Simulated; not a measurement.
# MnCu3: a test of stability by relaxation, part 2 of 4

Aim: for MnCu3, relax the cell and disturb the structure and relax it again.

DFT r2SCAN, scalar-relativistic, plane waves, PAW. The steps go on from the part before.

**3. Full relaxation**

The input, input.yaml:

```yaml
crystal:
  lattice:
    - [5.1959501313, 0.0, 0.0]
    - [-2.5979750656, 4.4998248105, 0.0]
    - [0.0, 0.0, 4.23996]
  atoms:
    - { symbol: Mn, position: [0.33333333, 0.66666667, 0.75], spin: 4.34 }
    - { symbol: Mn, position: [0.66666667, 0.33333333, 0.25], spin: 4.34 }
    - { symbol: Cu, position: [0.668147, 0.8340735, 0.25] }
    - { symbol: Cu, position: [0.1659265, 0.331853, 0.25] }
    - { symbol: Cu, position: [0.331853, 0.1659265, 0.75] }
    - { symbol: Cu, position: [0.8340735, 0.1659265, 0.75] }
    - { symbol: Cu, position: [0.8340735, 0.668147, 0.75] }
    - { symbol: Cu, position: [0.1659265, 0.8340735, 0.25] }
basis:
  ecutwfc: 500
kpoints:
  mp_grid: { grid: [12, 12, 8] }
hamiltonian:
  xc: r2scan
scf:
  occupations: { method: gaussian, width: 0.1 }
output:
  forces: true
  stress: true
  eigenvalues: true
  populations: true
magnetization:
  spin_polarized: true
relax:
  adjacent_minimum: "off"
  f_tol: 0.005
  max_steps: 80
  cell: { stress_tol: 0.05 }
```

Command:

```
$ dft run input.yaml --threads 2 --pin off --max-ram 5120MiB --backend cpu --events-out ev --progress --plain --runs-dir out
```

The log of the run:

```text
Warning: RAYON_NUM_THREADS=2 ignored (pool sized by the plan → 2); use --threads N
Engine: dft, x86_64-unknown-linux-gnu
Pseudopotentials: kind: paw
Pseudopotential: Mn, paw, valence charge 15, recommended cutoff 500 eV (meta_gga), Mn.paw
Pseudopotential: Cu, paw, valence charge 19, recommended cutoff 500 eV (meta_gga), Cu.paw
Functional definition: r2SCAN
  parameter k0 = 0.174
  parameter k1 = 0.065
  parameter a1 = 4.9479
  exchange = r2scan_x(k0 = k0, k1 = k1, a1 = a1)
  correlation = r2scan_c
Crystal: 8 atoms, lattice volume = 99.134 Å³
Basis set: ecut = 500 eV, 2547 PW (Γ), exchange–correlation on 160×160×128 points (64 copies of the dense FFT grid, shifted against one another)
Bands: 92, of which v1, the nominal top of the filled ones, is band 72 counted from 1 (71 counted from 0)
Symmetry: 24 space group operations
Space group: P63/mmc (ITA 194), of the structure as read, at distance tolerance 4.6e-5 Å
Magnetic group: BNS 194.263 (UNI 1493), of the structure as read, at distance tolerance 4.6e-5 Å
k-points: 95 of 1152
Non-local potential: Mn, projectors of the file, l = 0: 3, l = 1: 2, l = 2: 3, l = 3: 1
Non-local potential: Cu, projectors of the file, l = 0: 3, l = 1: 2, l = 2: 3, l = 3: 1
PAW form: soft (Blöchl's): semilocal exchange-correlation on the pseudo side does not see the compensation charge
PAW frozen core: Mn, regenerated for the run's functional (the file was generated under x = pbe(κ = 0.804, μ = 0.2195149727645171), c = pbe(β = 0.06672455060314922))
PAW frozen core: Cu, regenerated for the run's functional (the file was generated under x = pbe(κ = 0.804, μ = 0.2195149727645171), c = pbe(β = 0.06672455060314922))
PAW one-centre angular grid: Mn, 590 points (default); XC on 160 Gauss nodes
PAW one-centre angular grid: Cu, 590 points (default); XC on 160 Gauss nodes
Initial density: superposition of atomic densities (chi_scale 0.1, normalization cell)
Starting moments: Σ|m| = 8.68 μB on 2 of 8 sites
Initial wavefunctions: pseudopotential atomic-orbital guess
Functional: x = r2scan, c = r2scan; τ floored in thin density (d = 2e-4 eV/Å³)
SCF iter   1: F=—  HF=-47599.266354 eV  |F-HF|=—  |Δ(HF+E_count)|=         —  Δρ=1.40e-1 (↑9.63e-2 ↓1.40e-1)  dr2=3.87e1  dr2_τ=3.78e-2  dr2_m=4.52e-1  M=8.720 μB ∫|m|=9.195 μB  β_m=1.00  ethr=3.10e-3  ⟨swp⟩=4.1  Hψ=51373  notcnv=0  defer=166
Mixer restart at iter 1: flushing history
preconditioner: auto → Kerker (q_TF=auto, 2.903 Å⁻¹)  [metal: Δε(μ)=0.001 eV  Ē_g=9.139 eV  σ=0.100 eV  W_gap=0.01  n_scr=44 (ndim 8)  ℏωp=33.4 eV  f_vac=0.000  D(μ)=4.10/eV (n_scr^D=26)]
spin=Collinear: Kerker preconditioning applied to the charge; magnetization (m = ρ↑ − ρ↓) channel mixes plain (no charge-response kernel on spin).
SCF iter   2: F=—  HF=-47595.383220 eV  |F-HF|=—  |Δ(HF+E_count)|=    3.88e0  Δρ=1.91e-2 (↑1.91e-2 ↓1.46e-2)  dr2=1.12e0  dr2_τ=6.74e-2  dr2_m=3.03e-2  M=8.433 μB ∫|m|=9.205 μB  β_m=1.00  ethr=3.10e-3  ⟨swp⟩=2.8  Hψ=35451  notcnv=0  defer=2018  κ⁻¹=1.0e0(r=1)
SCF iter   3: F=—  HF=-47595.740088 eV  |F-HF|=—  |Δ(HF+E_count)|=   3.57e-1  Δρ=3.04e-2 (↑2.33e-2 ↓3.04e-2)  dr2=2.86e0  dr2_τ=2.14e-3  dr2_m=1.34e-2  M=8.472 μB ∫|m|=9.334 μB  β_m=1.00  ethr=7.76e-4  ⟨swp⟩=2.0  Hψ=28329  notcnv=0  defer=2048  κ⁻¹=2.9e-3(r=2)
SCF iter   4: F=—  HF=-47595.290236 eV  |F-HF|=—  |Δ(HF+E_count)|=   4.50e-1  Δρ=7.78e-3 (↑7.20e-3 ↓7.78e-3)  dr2=2.35e-1  dr2_τ=5.27e-4  dr2_m=9.02e-4  M=8.392 μB ∫|m|=9.391 μB  β_m=1.00  ethr=7.76e-4  ⟨swp⟩=2.0  Hψ=25597  notcnv=0  defer=2048  κ⁻¹=6.9e-4(r=3)
SCF iter   5: F=—  HF=-47595.244013 eV  |F-HF|=—  |Δ(HF+E_count)|=         —  Δρ=9.90e-3 (↑8.67e-3 ↓9.90e-3)  dr2=1.46e-1  dr2_τ=3.48e-4  dr2_m=5.41e-4  M=8.386 μB ∫|m|=9.395 μB  β_m=1.00  ethr=1.63e-4  ⟨swp⟩=2.0  Hψ=29304  notcnv=0  defer=2058
Mixer restart at iter 5: flushing history
SCF iter   6: F=—  HF=-47595.349360 eV  |F-HF|=—  |Δ(HF+E_count)|=   1.05e-1  Δρ=9.55e-3 (↑8.31e-3 ↓9.55e-3)  dr2=1.38e-1  dr2_τ=5.40e-4  dr2_m=4.63e-4  M=8.399 μB ∫|m|=9.378 μB  β_m=1.00  ethr=1.02e-4  ⟨swp⟩=1.3  Hψ=17580  notcnv=0  defer=2058  κ⁻¹=1.0e0(r=1)
SCF iter   7: F=—  HF=-47595.406755 eV  |F-HF|=—  |Δ(HF+E_count)|=   5.74e-2  Δρ=8.28e-3 (↑7.33e-3 ↓8.28e-3)  dr2=1.12e-1  dr2_τ=5.20e-4  dr2_m=2.74e-4  M=8.409 μB ∫|m|=9.375 μB  β_m=1.00  ethr=9.55e-5  ⟨swp⟩=1.5  Hψ=18340  notcnv=0  defer=2058  κ⁻¹=9.3e-2(r=2)
SCF iter   8: F=—  HF=-47595.498201 eV  |F-HF|=—  |Δ(HF+E_count)|=   9.14e-2  Δρ=2.60e-3 (↑2.10e-3 ↓2.60e-3)  dr2=1.69e-2  dr2_τ=3.26e-5  dr2_m=7.68e-5  M=8.442 μB ∫|m|=9.372 μB  β_m=1.00  ethr=7.75e-5  ⟨swp⟩=2.0  Hψ=26822  notcnv=0  defer=2058  κ⁻¹=6.9e-4(r=3)
SCF iter   9: F=—  HF=-47595.495422 eV  |F-HF|=—  |Δ(HF+E_count)|=   2.78e-3  Δρ=1.36e-3 (↑1.14e-3 ↓1.36e-3)  dr2=5.52e-3  dr2_τ=2.29e-5  dr2_m=3.41e-5  M=8.446 μB ∫|m|=9.371 μB  β_m=1.00  ethr=1.17e-5  ⟨swp⟩=1.0  Hψ=17480  notcnv=0  defer=2058  κ⁻¹=4.7e-4(r=4)
SCF iter  10: F=—  HF=-47595.494228 eV  |F-HF|=—  |Δ(HF+E_count)|=   1.19e-3  Δρ=3.93e-4 (↑2.98e-4 ↓3.93e-4)  dr2=2.46e-4  dr2_τ=2.92e-6  dr2_m=2.72e-6  M=8.447 μB ∫|m|=9.369 μB  β_m=1.00  ethr=3.83e-6  ⟨swp⟩=2.0  Hψ=26169  notcnv=0  defer=2058  κ⁻¹=3.0e-4(r=5)
SCF iter  11: F=—  HF=-47595.494455 eV  |F-HF|=—  |Δ(HF+E_count)|=   2.27e-4  Δρ=4.88e-4 (↑3.92e-4 ↓4.88e-4)  dr2=5.05e-4  dr2_τ=1.16e-6  dr2_m=2.76e-6  M=8.447 μB ∫|m|=9.369 μB  β_m=1.00  ethr=1.71e-7  ⟨swp⟩=2.0  Hψ=27624  notcnv=0  defer=2058  κ⁻¹=4.5e-5(r=6)
SCF iter  12: F=—  HF=-47595.494433 eV  |F-HF|=—  |Δ(HF+E_count)|=   2.22e-5  Δρ=1.33e-4 (↑1.05e-4 ↓1.33e-4)  dr2=5.03e-5  dr2_τ=1.32e-7  dr2_m=4.26e-7  M=8.446 μB ∫|m|=9.369 μB  β_m=1.00  ethr=1.71e-7  ⟨swp⟩=2.0  Hψ=27583  notcnv=0  defer=2058  κ⁻¹=2.9e-5(r=7)
SCF iter  13: F=—  HF=-47595.494432 eV  |F-HF|=—  |Δ(HF+E_count)|=   7.47e-7  Δρ=5.52e-5 (↑5.52e-5 ↓4.86e-5)  dr2=5.19e-6  dr2_τ=4.24e-8  dr2_m=6.73e-8  M=8.447 μB ∫|m|=9.369 μB  β_m=1.00  ethr=3.50e-8  ⟨swp⟩=2.0  Hψ=27614  notcnv=0  defer=2058  κ⁻¹=5.4e-6(r=8)
SCF iter  14: F=—  HF=-47595.494436 eV  |F-HF|=—  |Δ(HF+E_count)|=   4.02e-6  Δρ=4.15e-5 (↑4.15e-5 ↓3.23e-5)  dr2=3.43e-6  dr2_τ=3.11e-8  dr2_m=6.21e-8  M=8.447 μB ∫|m|=9.369 μB  β_m=1.00  ethr=3.61e-9  ⟨swp⟩=2.0  Hψ=25139  notcnv=0  defer=2058  κ⁻¹=1.2e-6(r=8)
SCF iter  15: F=—  HF=-47595.494439 eV  |F-HF|=—  |Δ(HF+E_count)|=   2.48e-6  Δρ=1.30e-5 (↑1.30e-5 ↓1.09e-5)  dr2=3.90e-7  dr2_τ=5.38e-9  dr2_m=1.08e-8  M=8.447 μB ∫|m|=9.369 μB  β_m=1.00  ethr=2.38e-9  ⟨swp⟩=2.0  Hψ=30053  notcnv=0  defer=2058  κ⁻¹=1.5e-7(r=8)
SCF iter  16: F=—  HF=-47595.494439 eV  |F-HF|=—  |Δ(HF+E_count)|=   1.13e-7  Δρ=7.30e-6 (↑6.99e-6 ↓7.30e-6)  dr2=5.87e-8  dr2_τ=1.41e-9  dr2_m=3.30e-10  M=8.447 μB ∫|m|=9.369 μB  β_m=1.00  ethr=2.71e-10  ⟨swp⟩=2.0  Hψ=29678  notcnv=0  defer=2058  κ⁻¹=9.2e-7(r=8)
SCF iter  17: F=—  HF=-47595.494439 eV  |F-HF|=—  |Δ(HF+E_count)|=   2.82e-7  Δρ=1.01e-5 (↑8.75e-6 ↓1.01e-5)  dr2=1.78e-7  dr2_τ=4.09e-10  dr2_m=1.24e-9  M=8.447 μB ∫|m|=9.369 μB  β_m=1.00  ethr=4.08e-11  ⟨swp⟩=2.0  Hψ=31264  notcnv=0  defer=2058  κ⁻¹=3.7e-7(r=8)
SCF iter  18: F=—  HF=-47595.494439 eV  |F-HF|=—  |Δ(HF+E_count)|=   3.55e-8  Δρ=2.94e-6 (↑2.94e-6 ↓1.94e-6)  dr2=1.63e-8  dr2_τ=7.43e-11  dr2_m=3.43e-10  M=8.447 μB ∫|m|=9.369 μB  β_m=1.00  ethr=4.08e-11  ⟨swp⟩=2.0  Hψ=30057  notcnv=0  defer=2058  κ⁻¹=4.0e-7(r=8)
SCF iter  19: F=-47595.494439 eV  HF=-47595.494439 eV  |F-HF|=5.65e-9  |Δ(HF+E_count)|=   2.00e-9  Δρ=1.61e-6 (↑1.61e-6 ↓9.52e-7)  dr2=5.61e-9  dr2_τ=1.79e-11  dr2_m=2.09e-10  M=8.447 μB ∫|m|=9.369 μB  ethr=1.13e-11  ⟨swp⟩=7.6  Hψ=73792  notcnv=0
SCF 1 converged in 19 iterations: F = -47595.494439 eV  dr2 = 5.61e-9
relax step   1: F+E_penalty+E_count = -47595.49443890 eV  Δ(F+E_penalty+E_count) = +0.000e0 eV  max|allowed force component| = 2.196e-1 eV/Å  Δτ_max = 0.0000 Å  P = -0.674 GPa  Ω = 99.134 Å³  (19 SCF iters, dr2 threshold 1.00e-7 eV, accepted)
[... 18 lines left out ...]
relax step   2: F+E_penalty+E_count = -47595.50362001 eV  Δ(F+E_penalty+E_count) = -9.181e-3 eV  max|allowed force component| = 1.407e-1 eV/Å  Δτ_max = 0.0075 Å  P = -0.292 GPa  Ω = 98.861 Å³  energy of the carried Pulay correction = +1.590e-4 eV  (10 SCF iters, dr2 threshold 8.00e-7 eV, accepted)
[... 18 lines left out ...]
relax step   3: F+E_penalty+E_count = -47595.50951991 eV  Δ(F+E_penalty+E_count) = -5.900e-3 eV  max|allowed force component| = 2.865e-3 eV/Å  Δτ_max = 0.0135 Å  P = +0.079 GPa  Ω = 98.653 Å³  energy of the carried Pulay correction = +2.808e-4 eV  (11 SCF iters, dr2 threshold 8.00e-7 eV, accepted)
[... 13 lines left out ...]
relax step   4: F+E_penalty+E_count = -47595.50951926 eV  Δ(F+E_penalty+E_count) = +6.521e-7 eV  max|allowed force component| = 3.395e-4 eV/Å  Δτ_max = 0.0001 Å  P = -0.004 GPa  Ω = 98.711 Å³  energy of the carried Pulay correction = +2.469e-4 eV  (8 SCF iters, dr2 threshold 3.81e-8 eV, accepted)
[... 18 lines left out ...]
relax step   5: F+E_penalty+E_count = -47595.50926771 eV  Δ(F+E_penalty+E_count) = +2.516e-4 eV  max|allowed force component| = 3.090e-4 eV/Å  Δτ_max = 0.0000 Å  P = -0.007 GPa  Ω = 98.711 Å³  stress off target by 2.09e-2 GPa  SCF on the basis re-selected at this cell (its energy is not comparable with the rows above)  (13 SCF iters)
basis re-selected at this cell: Δ(F+E_penalty+E_count) = +2.516e-4 eV, ΔP = -0.003 GPa vs the last step (what re-selecting the basis moved, of the pressure what is left beyond the Pulay correction that the steps carried, after the strain that the cell walked since its last selection, with what the two solves' SCF thresholds leave and, on support functions, any second-order correction that the steps lacked; it is no measure of the basis error at this ecutwfc). This SCF's stress stands 2.09e-2 GPa from its target on what of the cell is left free (relax.cell.stress_tol is 5.00e-2 GPa) and its largest allowed force component is 3.09e-4 eV/Å (relax.f_tol is 5.00e-3 eV/Å): within both
an SCF from antiferromagnetic starting moments (-4.34, 4.34, 0.00, 0.00, 0.00, 0.00, 0.00, 0.00 Bohr magnetons, atom by atom) was not made, so that it is not known whether that order lies lower: the deck asks for what bars it, or types moments that do (magnetization.spin_polarized, in the input reference, names some of the keys), or the run goes by scf.lower_state_search: light, the default, which as a rule tries one only behind a close that has lost an order of both signs, or on which an open d or half-filled 4f shell of a PAW file has lost a moment that was set nearer to Hund's than to what is left; or, under a Hubbard U, one that names an f shell that the input leaves bare beside given moments, or a larger moment for a shell of low spin that is given one. standard, with a start from the atoms, tries one behind each close (in a relaxation, ahead of its steps or at their end). To set out from that order, type those moments (crystal.atoms[].spin; where shells were raised to Hund's moment, beside crystal.symmetry.detect: false) under scf.lower_state_search: light. The bands of the close that named these starting moments, or of the one ahead of a search that led to it (under cold or Methfessel-Paxton smearing those of the Gaussian ahead of it) read a cost of +94.53 meV for the turn to them, carried on from a small turn (+94.53 by the pairs of d shells alone)
SCF converged after 13 iterations
Stability not checked: this state was not tested for a lower state beside it, because the mixer in use, unlike msr1, does not test its closes by its own steps (another_mixer; see scf.mixing.algorithm and scf.lower_state_search)
Magnetization: 8.4636 μB (76.2318 up, 67.7682 down)
Absolute magnetization: 9.3941 μB (∫|ρ↑−ρ↓|, with the PAW one-centre terms)
Spin contamination: 0.5854 ħ² per cell (⟨S²⟩ above its minimum at these occupations)
Per-site moments (μB) at R_I (Å): [(3.938157283524114, 1.0703050441524662), (3.938157283524114, 1.0703050441524662), (0.0824691928429249, 1.0505972313907965), (0.0824691928429253, 1.0505972313907963), (0.08246919284292559, 1.0505972313907965), (0.08246919284292452, 1.0505972313907963), (0.08246919284292561, 1.0505972313907963), (0.082469192842925, 1.0505972313907963)]
Free energy (F): -47595.509268 eV
Harris-Foulkes:  -47595.509268 eV  (|F-HF|=2.91e-11)
Internal energy: -47595.494380 eV  (E = F + TS)
E sigma→0 (E₀):  -47595.501824 eV
Entropy (-TS):   -0.014888 eV (-1.861 meV/atom)
Fermi energy:    16.547276 eV
--- Per-component energies (eV) ---
  E_band       = -2833.929415
  E_kinetic    = 2398.208780
  E_local      = -28552.450325  (includes V_loc(G=0)·N_el)
  E_nonlocal   = 2859.169767
  E_hartree    = 12511.098164
  E_xc         = -720.721854
  E_vxc        = -1069.862622  (∫ρ·V_xc dr)
  E_paw        = -12686.727625  (= ΣΔE_a)
  E_vpaw       = -3567.816402  (= ΣTr[D̂ρ^β])
  E_aug_tail   = 0.000818  (compensation charges beyond the density's cutoff)
  E_vtau       = 76.624218  (kinetic-family band-sum trace: ∫τ·v_τ [+ j·A + Jᵃ·Aᵃ] dr)
  E_ewald      = -23401.699371
  E_core_change = -2.372734  (= ΣΔE_core)
  E_smearing   = -0.014888  (= −TS)
  E_closure    = 0.000000  (closes the sum)
  Σ components = -47595.509268   (vs F -47595.509268, Δ=0.00e0)
--- Forces (eV/Å), atoms counted from 1 ---
  atom   1  Mn     0.00000000    -0.00000000     0.00000000
  atom   2  Mn    -0.00000000     0.00000000     0.00000000
  atom   3  Cu     0.00026759     0.00015449     0.00000000
  atom   4  Cu    -0.00000000    -0.00030898     0.00000000
  atom   5  Cu    -0.00026759    -0.00015449     0.00000000
  atom   6  Cu     0.00026759    -0.00015449     0.00000000
  atom   7  Cu     0.00000000     0.00030898     0.00000000
  atom   8  Cu    -0.00026759     0.00015449     0.00000000
  max |Σ_I F_I| component: 4.61e-18 eV/Å
--- Stress (GPa, compression-positive) ---
        0.000465      -0.000000       0.000000
        0.000000       0.000465       0.000000
        0.000000       0.000000      -0.020900
  P = ⅓ Tr σ = -0.0067 GPa (-0.067 kbar)
--- Band table (eV; the first three rows and the last of 190) ---
  k-point 0 ↑: bands = ["-100.3186", "-100.3108", "-100.3108", "-100.3104", "-100.3068", "-100.3068", "-68.6406", "-68.6401", "-56.1706", "-56.1706", "-56.1622", "-56.1622", "-56.1517", "-56.1507", "-56.1460", "-56.1320", "-56.1282", "-56.1282", "-56.1281", "-56.0953", "-56.0953", "-56.0847", "-56.0806", "-56.0806", "-56.0776", "-56.0776", "-36.1429", "-36.1429", "-36.1392", "-36.1392", "-36.0573", "-36.0536", "6.8385", "10.8315", "11.0155", "11.0155", "11.2493", "11.2493", "11.4728", "11.4854", "11.4854", "11.4962", "11.8302", "12.8979", "12.8979", "12.9947", "13.0207", "13.0594", "13.0594", "13.0964", "13.0999", "13.0999", "13.1325", "13.1325", "13.2252", "13.2848", "13.2848", "13.3534", "13.3534", "13.3713", "13.5942", "13.5942", "14.3607", "14.4106", "14.4191", "14.4191", "14.4518", "14.5599", "14.5599", "14.6350", "14.6350", "14.6704", "14.6704", "15.3026", "16.2594", "16.2594", "16.5108", "17.8720", "17.8720", "18.3892", "20.4045", "24.0909", "24.0909", "24.5096", "24.5096", "24.6760", "25.1224", "27.1223", "27.2437", "27.2437", "27.2442", "27.2442"]
[... 3 lines left out ...]
--- Relaxed structure (4 steps of the walk, 4 accepted, 1 SCFs on fresh bases) ---
  F+E_penalty+E_count = -47595.50926771 eV   max|allowed force component| = 3.090e-4 eV/Å   (the final SCF, on the basis selected at the relaxed cell)
  cell:  # Å, volume = 98.7107 Å³
    - [5.189066327259134, -2.8829269916493546e-11, 0.0]
    - [-2.5945331636046, 4.49386326134324, 0.0]
    - [0.0, 0.0, 4.233068751956322]
  atoms:
    - { symbol: Mn, position: [0.3333333333333333, 0.6666666666666666, 0.7500000000000001] }
    - { symbol: Mn, position: [0.6666666666666665, 0.33333333333333337, 0.25] }
    - { symbol: Cu, position: [0.6727860442831689, 0.8363930221415845, 0.25] }
    - { symbol: Cu, position: [0.16360697785841555, 0.3272139557168311, 0.25] }
    - { symbol: Cu, position: [0.3272139557168311, 0.16360697785841558, 0.7500000000000001] }
    - { symbol: Cu, position: [0.8363930221415845, 0.16360697785841552, 0.7500000000000001] }
    - { symbol: Cu, position: [0.8363930221415845, 0.672786044283169, 0.7500000000000001] }
    - { symbol: Cu, position: [0.16360697785841544, 0.8363930221415845, 0.25] }
--- Löwdin populations: 8 sites ---
  site symbol       q [e]    m [muB]
     0     Mn     14.5453     4.2134
     1     Mn     14.5453     4.2134
     2     Cu     18.8816     0.0459
     3     Cu     18.8816     0.0459
     4     Cu     18.8816     0.0459
     5     Cu     18.8816     0.0459
     6     Cu     18.8816     0.0459
     7     Cu     18.8816     0.0459
  spilling = 0.011250 (of n_electrons = 144.000000)
```

Wall time 4.3 min (2 threads of AMD EPYC 9R45 (Zen 5), shared host); peak memory 1.9 GiB.

The steps of the relaxation:

| step | E - E(step 1) (eV/cell) | largest force component (eV/Å) | pressure (GPa) | volume (Å³) |
| --- | --- | --- | --- | --- |
| 1 | 0.0000 | 0.2196 | -0.67 | 99.13 |
| 2 | -0.0092 | 0.1407 | -0.29 | 98.86 |
| 3 | -0.0151 | 0.0029 | 0.08 | 98.65 |
| 4 | -0.0151 | 0.0003 | 0.00 | 98.71 |
| 5 | -0.0148 | 0.0003 | -0.01 | 98.71 |

Step 1 is the start. Step 5 repeats the geometry before it on a plane-wave basis chosen anew for that cell, so its energy need not be comparable with the rows above.

|  | before | after | change |
| --- | --- | --- | --- |
| a (Å) | 5.196 | 5.189 | -0.1 % |
| b (Å) | 5.196 | 5.189 | -0.1 % |
| c (Å) | 4.240 | 4.233 | -0.2 % |
| volume (Å³/atom) | 12.39 | 12.34 | -0.4 % |
| shortest distance (Å) | 2.586 | 2.547 | -1.5 % |
| space group (0.01 Å) | P6_3/mmc | P6_3/mmc | same |

Forces and stress were held to the start's 24 operations: a distortion of lower symmetry was not tested.

Site by site:

```csv
atom,moment in the atom's sphere (μB),Löwdin electrons
Mn1,3.94,14.55
Mn2,3.94,14.55
Cu3,0.08,18.88
Cu4,0.08,18.88
Cu5,0.08,18.88
Cu6,0.08,18.88
Cu7,0.08,18.88
Cu8,0.08,18.88
```

The Löwdin counts miss 1.62 of the 144 electrons, which the atomic orbitals do not span, so they are no charges.

(Continued in part 3 of 4.)
